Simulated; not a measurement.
# IF3: one candidate structure, part 2 of 2

Where does IF3 go from the start given, structure listed in a database for this formula (Pnma, No. 62)?

DFT PBE, scalar-relativistic, plane waves, PAW. The steps go on from the part before.

## 4. Relaxation repeated from the new cell

Contents of input.yaml:

```yaml
crystal:
  lattice:
    - [9.6297243431, 0.0, 0.0]
    - [0.0, 6.7918176986, 0.0]
    - [0.0, 0.0, 4.8057129648]
  atoms:
    - { symbol: I, position: [0.1910443406, 0.75, 0.5362984169] }
    - { symbol: I, position: [0.3089556594, 0.25, 0.0362984169] }
    - { symbol: I, position: [0.8089556594, 0.25, 0.4637015831] }
    - { symbol: I, position: [0.6910443406, 0.75, 0.9637015831] }
    - { symbol: F, position: [0.0746120331, 0.75, 0.8577177213] }
    - { symbol: F, position: [0.4253879669, 0.25, 0.3577177213] }
    - { symbol: F, position: [0.9253879669, 0.25, 0.1422822787] }
    - { symbol: F, position: [0.5746120331, 0.75, 0.6422822787] }
    - { symbol: F, position: [0.6733189809, 0.4575485824, 0.904245955] }
    - { symbol: F, position: [0.8266810191, 0.5424514176, 0.404245955] }
    - { symbol: F, position: [0.3266810191, 0.9575485824, 0.095754045] }
    - { symbol: F, position: [0.1733189809, 0.0424514176, 0.595754045] }
    - { symbol: F, position: [0.3266810191, 0.5424514176, 0.095754045] }
    - { symbol: F, position: [0.1733189809, 0.4575485824, 0.595754045] }
    - { symbol: F, position: [0.6733189809, 0.0424514176, 0.904245955] }
    - { symbol: F, position: [0.8266810191, 0.9575485824, 0.404245955] }
basis:
  ecutwfc: 420
kpoints:
  mp_grid: { grid: [4, 4, 6] }
hamiltonian:
  xc: pbe
scf:
  occupations: { method: gaussian, width: 0.02 }
output:
  forces: true
  stress: true
  eigenvalues: true
relax:
  adjacent_minimum: "off"
  f_tol: 0.01
  max_steps: 80
  cell: { stress_tol: 0.05 }
```

Run with:

```console
$ dft run input.yaml --threads 1 --pin off --max-ram 2560MiB --backend cpu --events-out ev --progress --plain --runs-dir out
```

What it wrote:

```text
Warning: RAYON_NUM_THREADS=1 ignored (pool sized by the plan → 1); use --threads N
Engine: dft, aarch64-unknown-linux-gnu
Pseudopotentials: kind: paw
Pseudopotential: I, paw, valence charge 17, recommended cutoff 420 eV (normal), I.paw
Pseudopotential: F, paw, valence charge 7, recommended cutoff 420 eV (normal), F.paw
Functional definition: PBE
  parameter kappa = 0.804
  parameter beta = 0.06672455060314922
  exchange = pbe_x(kappa = kappa, mu = beta*pi^2/3)
  correlation = pbe_c(beta = beta)
Crystal: 16 atoms, lattice volume = 314.310 Å³
Basis set: ecut = 420 eV, 6099 PW (Γ), exchange–correlation on 144×96×72 points (8 copies of the dense FFT grid, shifted against one another)
Bands: 92, of which v1, the nominal top of the filled ones, is band 76 counted from 1 (75 counted from 0)
Symmetry: 8 space group operations
Space group: Pnma (ITA 62), of the structure as read, at distance tolerance 6.8e-5 Å
k-points: 36 of 96
Non-local potential: I, projectors of the file, l = 0: 2, l = 1: 2, l = 2: 2, l = 3: 2
Non-local potential: F, projectors of the file, l = 0: 2, l = 1: 2, l = 2: 1
PAW form: soft (Blöchl's): semilocal exchange-correlation on the pseudo side does not see the compensation charge
PAW one-centre angular grid: I, 590 points (default); XC on 64 Gauss nodes
PAW one-centre angular grid: F, 110 points (default); XC on 64 Gauss nodes
Initial density: superposition of atomic densities (neutral atoms: chi_scale 0, normalization atom), corrected by the library's trained network
Initial wavefunctions: pseudopotential atomic-orbital guess
Functional: x = pbe(κ = 0.804, μ = 0.2195149727645171), c = pbe(β = 0.06672455060314922)
SCF iter   1: F=—  HF=-39740.036943 eV  |F-HF|=—  |Δ(HF+E_count)|=         —  Δρ=3.51e-3  dr2=1.54e-2  ethr=1.77e-3  ⟨swp⟩=7.4  Hψ=14546  notcnv=0  defer=108
preconditioner: auto → Resta (q_TF=auto, 2.417 Å⁻¹)  ε∞=3.3  [insulator: Δε(μ)=2.303 eV  Ē_g=14.657 eV  σ=0.020 eV  W_gap=1.00  n_scr=76 (ndim 8)  ℏωp=22.2 eV  f_vac=0.253  D(μ)=0.00/eV (n_scr^D=0)  ε∞_Penn≈3.3]
SCF iter   2: F=—  HF=-39740.041528 eV  |F-HF|=—  |Δ(HF+E_count)|=   4.58e-3  Δρ=1.80e-3  dr2=4.57e-3  ethr=1.01e-5  ⟨swp⟩=2.6  Hψ=7149  notcnv=0  defer=288
SCF iter   3: F=—  HF=-39740.042386 eV  |F-HF|=—  |Δ(HF+E_count)|=   8.59e-4  Δρ=8.09e-4  dr2=1.18e-3  ethr=3.01e-6  ⟨swp⟩=2.1  Hψ=4704  notcnv=0  defer=288
SCF iter   4: F=—  HF=-39740.042581 eV  |F-HF|=—  |Δ(HF+E_count)|=   1.94e-4  Δρ=1.74e-4  dr2=1.01e-4  ethr=7.75e-7  ⟨swp⟩=2.1  Hψ=4541  notcnv=0  defer=288
SCF iter   5: F=—  HF=-39740.042600 eV  |F-HF|=—  |Δ(HF+E_count)|=   1.92e-5  Δρ=1.02e-4  dr2=3.15e-5  ethr=6.63e-8  ⟨swp⟩=2.0  Hψ=5760  notcnv=0  defer=288
SCF iter   6: F=—  HF=-39740.042562 eV  |F-HF|=—  |Δ(HF+E_count)|=   3.78e-5  Δρ=6.84e-5  dr2=1.16e-5  ethr=2.07e-8  ⟨swp⟩=2.0  Hψ=5040  notcnv=0  defer=288
SCF iter   7: F=—  HF=-39740.042562 eV  |F-HF|=—  |Δ(HF+E_count)|=   3.74e-7  Δρ=2.06e-5  dr2=1.03e-6  ethr=7.63e-9  ⟨swp⟩=2.0  Hψ=5034  notcnv=0  defer=288
SCF iter   8: F=-39740.042562 eV  HF=-39740.042562 eV  |F-HF|=2.31e-8  |Δ(HF+E_count)|=   1.02e-7  Δρ=3.85e-6  dr2=4.88e-8  ethr=6.58e-11  ⟨swp⟩=12.1  Hψ=18233  notcnv=0
SCF 1 converged in 8 iterations: F = -39740.042562 eV  dr2 = 4.88e-8
relax step   1: F+E_penalty+E_count = -39740.04256174 eV  Δ(F+E_penalty+E_count) = +0.000e0 eV  max|allowed force component| = 3.031e-3 eV/Å  Δτ_max = 0.0000 Å  P = +0.016 GPa  Ω = 314.310 Å³  (8 SCF iters, dr2 threshold 1.00e-7 eV, accepted)
Initial density: handed on by an earlier stage of this run
Initial wavefunctions: pseudopotential atomic-orbital guess (no wavefunctions were taken with the density)
iter 1 solved again at ethr=6.22e-7 eV; its pass at ethr=3.10e-3 eV (dr2=9.45e-4 eV) is discarded
SCF iter   1: F=—  HF=-39740.042616 eV  |F-HF|=—  |Δ(HF+E_count)|=         —  Δρ=5.12e-6  dr2=5.75e-8  ethr=6.22e-7  ⟨swp⟩=5.0  Hψ=24360  notcnv=0
eigensolver tolerance schedule: the retry pair's looser diagonalisation over-reported the residual by 16440.87 of it (diagonalisation noise at an unbounded share of the residual, at the tolerance the schedule requests for it); recorded, not acted on — ethr = c·dr2/N_el stays at c = 1.0e-1
preconditioner: auto → Resta (q_TF=auto, 2.417 Å⁻¹)  ε∞=3.3  [insulator: Δε(μ)=2.286 eV  Ē_g=14.662 eV  σ=0.020 eV  W_gap=1.00  n_scr=76 (ndim 8)  ℏωp=22.2 eV  f_vac=0.254  D(μ)=0.00/eV (n_scr^D=0)  ε∞_Penn≈3.3]
SCF iter   2: F=—  HF=-39740.042562 eV  |F-HF|=—  |Δ(HF+E_count)|=   5.39e-5  Δρ=3.03e-6  dr2=2.72e-8  ethr=3.78e-11  ⟨swp⟩=3.1  Hψ=8059  notcnv=0
SCF iter   3: F=—  HF=-39740.042562 eV  |F-HF|=—  |Δ(HF+E_count)|=   2.40e-8  Δρ=1.58e-6  dr2=8.86e-9  ethr=1.79e-11  ⟨swp⟩=2.1  Hψ=4665  notcnv=0
SCF iter   4: F=—  HF=-39740.042562 eV  |F-HF|=—  |Δ(HF+E_count)|=   1.10e-8  Δρ=1.08e-6  dr2=2.42e-9  ethr=5.83e-12  ⟨swp⟩=2.0  Hψ=5112  notcnv=0
SCF iter   5: F=—  HF=-39740.042562 eV  |F-HF|=—  |Δ(HF+E_count)|=  2.18e-10  Δρ=3.18e-7  dr2=2.07e-10  ethr=1.59e-12  ⟨swp⟩=2.1  Hψ=5280  notcnv=0
SCF iter   6: F=-39740.042562 eV  HF=-39740.042562 eV  |F-HF|=1.53e-10  |Δ(HF+E_count)|=  2.69e-10  Δρ=1.66e-7  dr2=3.78e-11  ethr=1.00e-12  ⟨swp⟩=5.7  Hψ=12367  notcnv=0
SCF 2 converged in 6 iterations: F = -39740.042562 eV  dr2 = 3.78e-11
relax step   2: F+E_penalty+E_count = -39740.04256174 eV  Δ(F+E_penalty+E_count) = -9.910e-9 eV  max|allowed force component| = 2.988e-3 eV/Å  Δτ_max = 0.0000 Å  P = +0.016 GPa  Ω = 314.310 Å³  stress off target by 3.57e-2 GPa  SCF on the basis re-selected at this cell (its energy is not comparable with the rows above)  (6 SCF iters)
basis re-selected at this cell: Δ(F+E_penalty+E_count) = -9.910e-9 eV, ΔP = +0.000 GPa vs the last step (what re-selecting the basis moved, of the pressure what is left beyond the Pulay correction that the steps carried, after the strain that the cell walked since its last selection, with what the two solves' SCF thresholds leave and, on support functions, any second-order correction that the steps lacked; it is no measure of the basis error at this ecutwfc). This SCF's stress stands 3.57e-2 GPa from its target on what of the cell is left free (relax.cell.stress_tol is 5.00e-2 GPa) and its largest allowed force component is 2.99e-3 eV/Å (relax.f_tol is 1.00e-2 eV/Å): within both
SCF converged after 6 iterations
Free energy (F): -39740.042562 eV
Harris-Foulkes:  -39740.042562 eV  (|F-HF|=1.53e-10)
Internal energy: -39740.042562 eV  (E = F + TS)
E sigma→0 (E₀):  -39740.042562 eV
Fermi energy:    3.661280 eV
--- Per-component energies (eV) ---
  E_band       = -2417.612010
  E_kinetic    = 3221.404901
  E_local      = -17427.552047  (includes V_loc(G=0)·N_el)
  E_nonlocal   = 505.235440
  E_hartree    = 7721.029039
  E_xc         = -1463.536126
  E_vxc        = -1732.755020  (∫ρ·V_xc dr)
  E_paw        = -21651.645012  (= ΣΔE_a)
  E_vpaw       = -2426.027083  (= ΣTr[D̂ρ^β])
  E_aug_tail   = 0.023998  (compensation charges beyond the density's cutoff)
  E_ewald      = -10645.002755
  E_smearing   = -0.000000  (= −TS)
  E_closure    = -0.000000  (closes the sum)
  Σ components = -39740.042562   (vs F -39740.042562, Δ=0.00e0)
--- Forces (eV/Å), atoms counted from 1 ---
  atom   1  I      0.00080001     0.00000000    -0.00298823
  atom   2  I     -0.00080001     0.00000000    -0.00298823
  atom   3  I     -0.00080001     0.00000000     0.00298823
  atom   4  I      0.00080001     0.00000000     0.00298823
  atom   5  F     -0.00153611     0.00000000     0.00045838
  atom   6  F      0.00153611     0.00000000     0.00045838
  atom   7  F      0.00153611     0.00000000    -0.00045838
  atom   8  F     -0.00153611     0.00000000    -0.00045838
  atom   9  F     -0.00139437    -0.00238758    -0.00135354
  atom  10  F      0.00139437     0.00238758    -0.00135354
  atom  11  F      0.00139437    -0.00238758     0.00135354
  atom  12  F     -0.00139437     0.00238758     0.00135354
  atom  13  F      0.00139437     0.00238758     0.00135354
  atom  14  F     -0.00139437    -0.00238758     0.00135354
  atom  15  F     -0.00139437     0.00238758    -0.00135354
  atom  16  F      0.00139437    -0.00238758    -0.00135354
  max |Σ_I F_I| component: 1.30e-18 eV/Å
--- Stress (GPa, compression-positive) ---
        0.035699       0.000000       0.000000
        0.000000       0.013890       0.000000
        0.000000       0.000000      -0.001404
  P = ⅓ Tr σ = 0.0161 GPa (0.161 kbar)
--- Band table (eV; the first three rows and the last of 36) ---
  k-point 0: bands = ["-44.2952", "-44.2952", "-44.2951", "-44.2950", "-44.2777", "-44.2776", "-44.2772", "-44.2772", "-43.7875", "-43.7875", "-43.7874", "-43.7873", "-43.7642", "-43.7642", "-43.7641", "-43.7641", "-43.6088", "-43.6087", "-43.6086", "-43.6085", "-21.1008", "-21.0707", "-20.9818", "-20.9662", "-19.9717", "-19.9572", "-19.8572", "-19.8482", "-19.7404", "-19.7259", "-19.6799", "-19.6782", "-10.3563", "-10.3392", "-9.8326", "-9.7714", "-3.8713", "-3.8599", "-3.8427", "-3.7726", "-3.6079", "-3.4638", "-3.4461", "-3.4295", "-2.3152", "-2.1664", "-2.1193", "-1.9480", "-1.8743", "-1.8297", "-1.4806", "-1.3846", "-1.2954", "-1.2753", "-1.1685", "-1.0901", "-0.9779", "-0.9271", "-0.8511", "-0.7820", "-0.7399", "-0.6412", "-0.6010", "-0.5596", "-0.3330", "-0.2938", "-0.1591", "-0.0894", "-0.0463", "-0.0271", "0.0331", "0.0511", "1.9080", "1.9413", "2.1138", "2.3646", "5.1329", "5.2961", "5.3894", "5.4306", "5.7074", "5.8737", "6.9292", "7.0194", "9.4602", "11.3666", "11.4600", "11.5327", "12.0457", "12.6640", "12.7472", "12.8286"]
  k-point 1: bands = ["-44.2952", "-44.2952", "-44.2951", "-44.2951", "-44.2776", "-44.2776", "-44.2773", "-44.2773", "-43.7875", "-43.7875", "-43.7874", "-43.7874", "-43.7641", "-43.7641", "-43.7641", "-43.7641", "-43.6088", "-43.6087", "-43.6086", "-43.6086", "-21.0883", "-21.0611", "-20.9845", "-20.9712", "-19.9563", "-19.9418", "-19.8475", "-19.8400", "-19.7559", "-19.7416", "-19.6955", "-19.6915", "-10.3440", "-10.3170", "-9.8916", "-9.8297", "-3.8327", "-3.8220", "-3.8131", "-3.7157", "-3.6038", "-3.4746", "-3.4706", "-3.4562", "-2.4097", "-2.2115", "-2.0667", "-2.0657", "-1.9065", "-1.7946", "-1.4723", "-1.4233", "-1.3788", "-1.2805", "-1.1533", "-0.9419", "-0.9202", "-0.9051", "-0.7864", "-0.7587", "-0.7121", "-0.6329", "-0.5986", "-0.5654", "-0.3468", "-0.2856", "-0.2011", "-0.1387", "-0.0486", "-0.0224", "0.0308", "0.0529", "1.9039", "2.0751", "2.1754", "2.4258", "5.0584", "5.2556", "5.3201", "5.4064", "5.7921", "5.9613", "6.8521", "6.9510", "9.6924", "11.2412", "11.6536", "11.7302", "12.0951", "12.6054", "12.6220", "12.9113"]
  k-point 2: bands = ["-44.2952", "-44.2951", "-44.2951", "-44.2951", "-44.2776", "-44.2775", "-44.2773", "-44.2773", "-43.7875", "-43.7874", "-43.7874", "-43.7874", "-43.7641", "-43.7641", "-43.7641", "-43.7641", "-43.6087", "-43.6087", "-43.6086", "-43.6086", "-21.0567", "-21.0373", "-20.9950", "-20.9869", "-19.9141", "-19.8998", "-19.8198", "-19.8154", "-19.7984", "-19.7842", "-19.7336", "-19.7282", "-10.2918", "-10.2490", "-10.0328", "-9.9718", "-3.7579", "-3.7344", "-3.7146", "-3.6010", "-3.5876", "-3.5518", "-3.5294", "-3.4785", "-2.5453", "-2.3488", "-2.2083", "-2.1029", "-1.9003", "-1.7322", "-1.6068", "-1.5050", "-1.3446", "-1.1696", "-1.1394", "-0.9226", "-0.8171", "-0.7548", "-0.7132", "-0.6504", "-0.6245", "-0.6010", "-0.5992", "-0.5681", "-0.3804", "-0.3015", "-0.2855", "-0.2650", "-0.0420", "-0.0080", "0.0259", "0.0351", "2.0277", "2.2584", "2.2838", "2.5185", "4.9768", "5.1864", "5.2085", "5.3028", "6.0227", "6.1902", "6.6365", "6.7587", "10.2333", "11.0745", "11.7565", "11.9042", "12.0074", "12.2065", "12.6038", "12.8507"]
  k-point 35: bands = ["-44.2951", "-44.2951", "-44.2951", "-44.2951", "-44.2774", "-44.2774", "-44.2774", "-44.2774", "-43.7874", "-43.7874", "-43.7874", "-43.7874", "-43.7641", "-43.7641", "-43.7641", "-43.7641", "-43.6087", "-43.6087", "-43.6087", "-43.6087", "-21.0058", "-21.0058", "-21.0058", "-21.0058", "-19.9281", "-19.9281", "-19.9281", "-19.9281", "-19.7100", "-19.7100", "-19.7100", "-19.7100", "-10.1049", "-10.1049", "-10.1049", "-10.1049", "-4.1530", "-4.1530", "-4.1530", "-4.1530", "-3.3857", "-3.3857", "-3.3857", "-3.3857", "-2.4389", "-2.4389", "-2.4389", "-2.4389", "-1.5600", "-1.5600", "-1.5600", "-1.5600", "-1.0620", "-1.0620", "-1.0620", "-1.0620", "-0.6959", "-0.6959", "-0.6959", "-0.6959", "-0.3369", "-0.3369", "-0.3369", "-0.3369", "-0.1656", "-0.1656", "-0.1656", "-0.1656", "-0.0556", "-0.0556", "-0.0556", "-0.0556", "2.3835", "2.3835", "2.3835", "2.3835", "4.8531", "4.8531", "4.8531", "4.8531", "6.3881", "6.3881", "6.3881", "6.3881", "11.0067", "11.0067", "11.0067", "11.0067", "12.8258", "12.8258", "12.8258", "12.8258"]
--- Relaxed structure (1 steps of the walk, 1 accepted, 1 SCFs on fresh bases) ---
  F+E_penalty+E_count = -39740.04256174 eV   max|allowed force component| = 2.988e-3 eV/Å   (the final SCF, on the basis selected at the relaxed cell)
  cell:  # Å, volume = 314.3096 Å³
    - [9.6297243431, 0.0, 0.0]
    - [0.0, 6.7918176986, 0.0]
    - [0.0, 0.0, 4.8057129648]
  atoms:
    - { symbol: I, position: [0.19104434060000003, 0.75, 0.5362984169] }
    - { symbol: I, position: [0.3089556594000001, 0.25, 0.03629841689999999] }
    - { symbol: I, position: [0.8089556594, 0.25, 0.4637015830999999] }
    - { symbol: I, position: [0.6910443406000001, 0.75, 0.9637015830999999] }
    - { symbol: F, position: [0.0746120331, 0.75, 0.8577177212999999] }
    - { symbol: F, position: [0.4253879669, 0.25, 0.35771772129999996] }
    - { symbol: F, position: [0.9253879669, 0.25, 0.14228227869999996] }
    - { symbol: F, position: [0.5746120331, 0.75, 0.6422822786999999] }
    - { symbol: F, position: [0.6733189809, 0.4575485824, 0.904245955] }
    - { symbol: F, position: [0.8266810191000001, 0.5424514176, 0.40424595499999993] }
    - { symbol: F, position: [0.3266810191, 0.9575485824, 0.09575404499999998] }
    - { symbol: F, position: [0.1733189809, 0.0424514176, 0.595754045] }
    - { symbol: F, position: [0.3266810191, 0.5424514176, 0.09575404499999998] }
    - { symbol: F, position: [0.1733189809, 0.4575485824, 0.595754045] }
    - { symbol: F, position: [0.6733189809, 0.0424514176, 0.904245955] }
    - { symbol: F, position: [0.8266810191000001, 0.9575485824, 0.40424595499999993] }
```

Run time: 3.5 min. Hardware: 1 thread of Arm Neoverse V1, shared host; peak memory 0.97 GiB.

The steps of the relaxation:

```csv
step,energy from step 1 (eV/cell),largest force component (eV/Å),pressure (GPa),volume (Å³)
1,0.0000,0.0030,0.02,314.31
2,0.0000,0.0030,0.02,314.31
```

Step 1 is the start. Step 2 repeats the geometry before it on a plane-wave basis chosen anew for that cell, so its energy need not be comparable with the rows above.

|  | before | after | change |
| --- | --- | --- | --- |
| a (Å) | 9.630 | 9.630 | 0.0 % |
| b (Å) | 6.792 | 6.792 | 0.0 % |
| c (Å) | 4.806 | 4.806 | 0.0 % |
| volume (Å³/atom) | 19.64 | 19.64 | 0.0 % |
| shortest distance (Å) | 1.909 | 1.909 | 0.0 % |
| space group (0.01 Å) | Pnma | Pnma | same |

Forces and stress were held to the start's 8 operations: a distortion of lower symmetry was not tested.

## 5. Changed: preconditioner ldos

input.yaml, as its differences from that of step 4:

```diff
@@ -30,10 +30,6 @@
   occupations: { method: gaussian, width: 0.02 }
+  mixing: { preconditioner: ldos }
 output:
   forces: true
+  eigenvalues: true
   stress: true
-  eigenvalues: true
-relax:
-  adjacent_minimum: "off"
-  f_tol: 0.01
-  max_steps: 80
-  cell: { stress_tol: 0.05 }
```

Run with:

```console
$ dft run input.yaml --threads 1 --pin off --max-ram 2560MiB --backend cpu --events-out ev --progress --plain --runs-dir out
```

What it wrote, shortened:

```text
Warning: RAYON_NUM_THREADS=1 ignored (pool sized by the plan → 1); use --threads N
[...]
Pseudopotentials: kind: paw
Pseudopotential: I, paw, valence charge 17, recommended cutoff 420 eV (normal), I.paw
Pseudopotential: F, paw, valence charge 7, recommended cutoff 420 eV (normal), F.paw
Functional definition: PBE
[...]
Crystal: 16 atoms, lattice volume = 314.310 Å³
Basis set: ecut = 420 eV, 6099 PW (Γ), exchange–correlation on 144×96×72 points (8 copies of the dense FFT grid, shifted against one another)
Bands: 92, of which v1, the nominal top of the filled ones, is band 76 counted from 1 (75 counted from 0)
Symmetry: 8 space group operations
Space group: Pnma (ITA 62), of the structure as read, at distance tolerance 6.8e-5 Å
k-points: 36 of 96
[...]
SCF iter   1: F=—  HF=-39740.036942 eV  |F-HF|=—  |Δ(HF+E_count)|=         —  Δρ=3.51e-3  dr2=1.54e-2  ethr=1.77e-3  ⟨swp⟩=7.4  Hψ=14546  notcnv=0  defer=107
[...]
SCF iter   8: F=-39740.042562 eV  HF=-39740.042562 eV  |F-HF|=6.72e-9  |Δ(HF+E_count)|=   1.22e-7  Δρ=1.93e-6  dr2=4.14e-9  ethr=6.58e-11  ⟨swp⟩=12.2  Hψ=13600  notcnv=0
[...]
SCF converged after 8 iterations
Free energy (F): -39740.042562 eV
[...]
E sigma→0 (E₀):  -39740.042562 eV
Fermi energy:    3.661283 eV
[...]
--- Forces (eV/Å), atoms counted from 1 ---
  atom   1  I      0.00080977     0.00000000    -0.00300289
  atom   2  I     -0.00080977     0.00000000    -0.00300289
  atom   3  I     -0.00080977     0.00000000     0.00300289
  atom   4  I      0.00080977     0.00000000     0.00300289
  atom   5  F     -0.00153738     0.00000000     0.00045972
  atom   6  F      0.00153738     0.00000000     0.00045972
  atom   7  F      0.00153738     0.00000000    -0.00045972
  atom   8  F     -0.00153738     0.00000000    -0.00045972
[...]
--- Stress (GPa, compression-positive) ---
        0.035703       0.000000       0.000000
        0.000000       0.013907       0.000000
        0.000000       0.000000      -0.001390
  P = ⅓ Tr σ = 0.0161 GPa (0.161 kbar)
--- Band table (eV; the first three rows and the last of 36) ---
[...]
```

Run time: 79 s. Hardware: 1 thread of Arm Neoverse V1, shared host; peak memory 0.95 GiB.

```csv
run,ending,energy change,pressure (GPa),gap (eV),force (eV/Å),cycles,time
step 4,converged,0,0.0,2.29,0.00,-,3.5 min
variant,converged,0.0 meV/atom,0.0,2.29,0.00,8,79 s
```

With the changed mixing the energy agrees within 0.5 meV/atom.

## 6. Results

The summary covers parts 1 to 2. Changes of volume or cell count from the first structure of part 1.

Formation energies count from the elements, computed with the same settings in runs not shown here.

```
                          quantity                                                                      value
                              cell  a = 9.630 Å, b = 6.792 Å, c = 4.806 Å, α = 90.00°, β = 90.00°, γ = 90.00°
                       space group                                                              Pnma (No. 62)
                            volume                                                              19.64 Å³/atom
                   gap on the mesh                                                                    2.29 eV
formation energy from the elements                                                             -1.330 eV/atom
```

What this shows: The space group stayed Pnma, and from the first guess the volume went from 18.22 to 19.64 Å³/atom. With -1.33 eV/atom it lies under the elements, which doesn't yet make it stable against other compounds of them. Spin-orbit coupling is left out, which matters for the bands of I.

The gaps are Kohn-Sham values of a semilocal functional, not quasiparticle or optical gaps. Such gaps usually fall short of the measured ones; spin-orbit coupling, left out here, narrows gaps with I, so the two errors partly cancel.
